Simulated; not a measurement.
# K2Li2C: what a guessed cell relaxes into

The task: take a trial cell of K2Li2C to zero force and stress.

Computed with an electronic-structure code (DFT PBE, scalar-relativistic, plane waves, PAW, unless a step's input says otherwise).

## Step 1: The starting structure

Symmetry: I4/mmm, No. 139, tetragonal system. The conventional cell has a = 4.332 Å, b = 4.332 Å, c = 12.705 Å, α = 90.00°, β = 90.00°, γ = 90.00°. K (site symmetry 4mm) is surrounded by 4 Li at 2.33 Å. Li (site symmetry -4m2) is surrounded by 4 K at 2.33 Å. Around C (site symmetry 4/mmm) lie 8 Li at 3.84 Å and 10 K at 3.85 to 4.02 Å.

Structure file:

```xyz
5
Lattice="-2.1658 2.1658 6.3525 2.1658 -2.1658 6.3525 2.1658 2.1658 -6.3525" Properties=species:S:1:pos:R:3 pbc="T T T"
K     0.0000    0.0000    8.6800
K     0.0000    0.0000    4.0249
Li    0.0000    2.1658    3.1762
Li    2.1658    0.0000    3.1762
C     0.0000    0.0000    0.0000
```

The cell is invented: species swapped into a database cell of BaB2Rh2 (I4/mmm, No. 139), with C on the Ba sites, K on the B sites and Li on the Rh sites. Lengths come from tabulated atomic sizes and are only a guess.

## Step 2: Probe: one point on a coarse mesh

Contents of input.yaml:

```yaml
crystal:
  lattice:
    - [-2.16581479, 2.16581479, 6.35245774]
    - [2.16581479, -2.16581479, 6.35245774]
    - [2.16581479, 2.16581479, -6.35245774]
  atoms:
    - { symbol: K, position: [0.68320078, 0.68320078, 0.0] }
    - { symbol: K, position: [0.31679922, 0.31679922, 0.0] }
    - { symbol: Li, position: [0.75, 0.25, 0.5] }
    - { symbol: Li, position: [0.25, 0.75, 0.5] }
    - { symbol: C, position: [0.0, 0.0, 0.0] }
basis:
  ecutwfc: 420
kpoints:
  mp_grid: { grid: [6, 6, 6] }
hamiltonian:
  xc: pbe
scf:
  occupations: { method: gaussian, width: 0.1 }
  lower_state_search: "off"
output:
  forces: true
  stress: true
  eigenvalues: true
```

Run with:

```sh
> dft run input.yaml --threads 1 --pin off --max-ram 2560MiB --backend cpu --events-out ev --progress --plain --runs-dir out
```

The log of the run, cut to the lines that bear on the results:

```text
Warning: RAYON_NUM_THREADS=1 ignored (pool sized by the plan → 1); use --threads N
[...]
Pseudopotentials: kind: paw
Pseudopotential: K, paw, valence charge 9, recommended cutoff 420 eV (normal), K.paw
Pseudopotential: Li, paw, valence charge 3, recommended cutoff 420 eV (normal), Li.paw
Pseudopotential: C, paw, valence charge 4, recommended cutoff 420 eV (normal), C.paw
Functional definition: PBE
[...]
Crystal: 5 atoms, lattice volume = 119.191 Å³
Basis set: ecut = 420 eV, 2349 PW (Γ), FFT grids on a1+a3, a2+a3, a3, exchange–correlation on 60×60×96 points (8 copies of the dense FFT grid, shifted against one another)
Bands: 19, of which v1, the nominal top of the filled ones, is band 14 counted from 1 (13 counted from 0)
[...]
Fermi energy:    3.941743 eV
[...]
--- Forces (eV/Å), atoms counted from 1 ---
  atom   1  K     -0.00000000     0.00000000    -3.89694321
  atom   2  K      0.00000000    -0.00000000     3.89694321
  atom   3  Li     0.00000000    -0.00000000     0.00000000
  atom   4  Li     0.00000000     0.00000000     0.00000000
  atom   5  C      0.00000000     0.00000000    -0.00000000
[...]
--- Stress (GPa, compression-positive) ---
       16.347547       0.000000       0.000000
        0.000000      16.347547       0.000000
        0.000000       0.000000      -3.427037
  P = ⅓ Tr σ = 9.7560 GPa (97.560 kbar)
--- Band table (eV; the first three rows and the last of 30) ---
  k-point 0: bands = ["-45.7122", "-45.6941", "-28.8585", "-28.7639", "-12.7897", "-12.7897", "-12.3529", "-12.3529", "-12.2366", "-12.0701", "-4.3646", "2.1215", "2.2318", "4.2730", "4.2730", "5.4519", "5.4519", "5.6327", "5.7223"]
[...]
```

It took 3.6 s on 1 thread of Arm Neoverse V2, shared host; peak memory 0.36 GiB.

From the probe: pressure 9.8 GPa, largest force 3.90 eV/Å, gap on this mesh none (metal). A cheap, loose relaxation comes first.

## Step 3: Spin check on a coarse mesh

input.yaml: that of step 2 with these lines changed.

```diff
@@ -10,3 +10,3 @@
     - { symbol: Li, position: [0.25, 0.75, 0.5] }
-    - { symbol: C, position: [0.0, 0.0, 0.0] }
+    - { symbol: C, position: [0.0, 0.0, 0.0], spin: 1.0 }
 basis:
@@ -24 +24,4 @@
   eigenvalues: true
+  populations: true
+magnetization:
+  spin_polarized: true
```

Run with:

```sh
> dft run input.yaml --threads 1 --pin off --max-ram 2560MiB --backend cpu --events-out ev --progress --plain --runs-dir out
```

The log of the run:

```text
[... 50 lines left out ...]
SCF 1 converged in 16 iterations: F = -3722.466750 eV  dr2 = 6.51e-8
SCF converged after 16 iterations
Magnetization: 1.6172 μB (14.8086 up, 13.1914 down)
Absolute magnetization: 1.9949 μB (∫|ρ↑−ρ↓|, with the PAW one-centre terms)
Spin contamination: 0.1800 ħ² per cell (⟨S²⟩ above its minimum at these occupations)
Per-site moments (μB) at R_I (Å): [(-0.0074853092320966525, 0.9595399768608591), (-0.00748530923209668, 0.9595399768608589), (-0.02504399828517186, 0.9595399768608589), (-0.025043998285171863, 0.9595399768608589), (1.6328145875969182, 1.5858027774892811)]
Free energy (F): -3722.466750 eV
Harris-Foulkes:  -3722.466750 eV  (|F-HF|=1.74e-7)
Internal energy: -3722.457509 eV  (E = F + TS)
E sigma→0 (E₀):  -3722.462130 eV
Entropy (-TS):   -0.009240 eV (-1.848 meV/atom)
Fermi energy:    4.030492 eV
--- Per-component energies (eV) ---
  E_band       = -435.284368
  E_kinetic    = 633.895328
  E_local      = -1873.521771  (includes V_loc(G=0)·N_el)
  E_nonlocal   = -7.953367
  E_hartree    = 657.069871
  E_xc         = -336.147235
  E_vxc        = -412.136283  (∫ρ·V_xc dr)
  E_paw        = -1704.761422  (= ΣΔE_a)
  E_vpaw       = -89.709676  (= ΣTr[D̂ρ^β])
  E_aug_tail   = 0.000023  (compensation charges beyond the density's cutoff)
  E_ewald      = -1091.038936
  E_smearing   = -0.009240  (= −TS)
  E_closure    = -0.000000  (closes the sum)
  Σ components = -3722.466750   (vs F -3722.466750, Δ=0.00e0)
--- Forces (eV/Å), atoms counted from 1 ---
  atom   1  K      0.00000000    -0.00000000    -3.88861108
  atom   2  K      0.00000000    -0.00000000     3.88861108
  atom   3  Li     0.00000000    -0.00000000     0.00000000
  atom   4  Li     0.00000000    -0.00000000     0.00000000
  atom   5  C      0.00000000     0.00000000     0.00000000
  max |Σ_I F_I| component: 8.88e-16 eV/Å
--- Stress (GPa, compression-positive) ---
       16.925090       0.000000       0.000000
        0.000000      16.925090       0.000000
        0.000000       0.000000      -0.694260
  P = ⅓ Tr σ = 11.0520 GPa (110.520 kbar)
--- Band table (eV; the first three rows and the last of 60) ---
  k-point 0 ↑: bands = ["-45.5381", "-45.5200", "-28.7898", "-28.6964", "-12.7153", "-12.7153", "-12.2842", "-12.2842", "-12.1687", "-12.0036", "-4.9603", "2.1748", "2.2133", "3.5670", "3.5670", "5.5971", "5.5971", "5.6492", "5.7687", "6.2762"]
  k-point 1 ↑: bands = ["-45.5356", "-45.5220", "-28.7808", "-28.7107", "-12.7143", "-12.6437", "-12.4303", "-12.2840", "-12.1184", "-11.9904", "-4.8946", "2.3825", "2.4496", "3.2788", "3.5650", "4.7949", "5.5919", "5.9438", "6.1189", "6.2108"]
  k-point 2 ↑: bands = ["-45.5305", "-45.5260", "-28.7626", "-28.7389", "-12.7125", "-12.6283", "-12.4513", "-12.2839", "-12.1074", "-12.0150", "-4.7738", "2.6519", "2.7946", "2.8432", "3.5708", "4.1991", "5.7225", "5.8093", "6.2438", "6.4306"]
  k-point 29 ↓: bands = ["-45.5667", "-45.5484", "-28.8005", "-28.7071", "-12.7353", "-12.7353", "-12.2955", "-12.2955", "-12.1782", "-12.0406", "-2.9027", "1.4644", "3.6878", "5.4353", "5.4353", "5.5271", "5.6660", "5.9581", "5.9581", "6.2985"]
--- Löwdin populations: 5 sites ---
  site symbol       q [e]    m [muB]
     0      K      8.6083    -0.0555
     1      K      8.6083    -0.0555
     2     Li      2.5156    -0.0154
     3     Li      2.5156    -0.0154
     4      C      4.7538     1.8422
  spilling = 0.035660 (of n_electrons = 28.000000)
```

Wall time 14 s (1 thread of Arm Neoverse V2, shared host); peak memory 0.42 GiB.

Per atom:

| atom | moment in the atom's sphere (μB) | Löwdin electrons |
| --- | --- | --- |
| K1 | -0.01 | 8.61 |
| K2 | -0.01 | 8.61 |
| Li3 | -0.03 | 2.52 |
| Li4 | -0.03 | 2.52 |
| C5 | 1.63 | 4.75 |

The Löwdin counts miss 1.00 of the 28 electrons, which the atomic orbitals do not span, so they are no charges.

The same cell is solved with trial moments on C. The largest site moment that stays is 1.63 μB and the cell's total 1.62 μB. The workflow keeps spin only above 0.25 μB on a site, so spin is kept from here on.

[end of part 1 of 3]
